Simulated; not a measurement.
# Er in [Xe] 4f12 6s2: an all-electron calculation

Wanted: eigenvalues, radial structure and energy terms of neutral erbium.

Program: a radial shooting solver on a logarithmic mesh, Libxc functionals. Level of theory: Dirac Kohn-Sham, OLYP, spin-unpolarised, spherical densities, finite nucleus; open shells are shared between the two j in proportion to 2j + 1. These are calculated values, not measurements, unless marked.

## (1) What is computed

- element: erbium (Z = 68)
- charge: 0
- electrons: 68
- configuration: [Xe] 4f12 6s2
- nuclear rms radius: 5.2516 fm

Outer shells as boxes (Hund's rule):

Er
```
[Xe] core
4f [↑↓][↑↓][↑↓][↑↓][↑↓][↑ ][↑ ]
6s [↑↓]
```

## (2) The run

The run's settings:

```text
Z 68
configuration [Xe] 4f12 6s2
relativity Dirac
functional optx,lyp
spin unpolarised
j_filling average
nucleus finite rms 5.2516 fm
c 137.035999084
```

The run is started by

```
python run_ks.py task.json out
```

All runs below come from this command, one after another.

Q: Predict the outcome of this run.

As calculated:

| quantity | value |
| --- | --- |
| total energy | -13103.1596 hartree |
| exchange-correlation share of it | 2.17 % |
| −T/E | 1.1035 |
| highest occupied level | 4f7/2, -2.878 eV |
| most extended occupied level | 6s1/2, <r> = 4.10 bohr |
| radius at density 0.001 e/bohr³ | 5.10 bohr |
| maxima of the radial density | 4 |
| ionisation energy, NIST | 6.108 (exp.) eV |

The radial density shows 4 maxima for 6 occupied principal shells; where shells overlap, one shows as a shoulder or not at all. Relativity lifts −T/E to 1.103. Minus the highest eigenvalue, 2.878 eV, is 47 % of the tabulated ionisation energy (6.108 eV); the potential of a semilocal functional falls off too fast, so its top eigenvalue is too shallow. Spin polarisation and multiplet splitting are left out. Sharing an open shell by 2j + 1 raises it above the true ground level by a part of the spin-orbit splitting, which enters the differences from NIST.

**Sources of the measured values.**

NIST reports: ionisation energy of Er 6.1077 ± 0.001 eV.

Timing: the run behind this needed 0.2 s on one thread of Intel Xeon Platinum 8488C. The host was shared, so the time is rough.
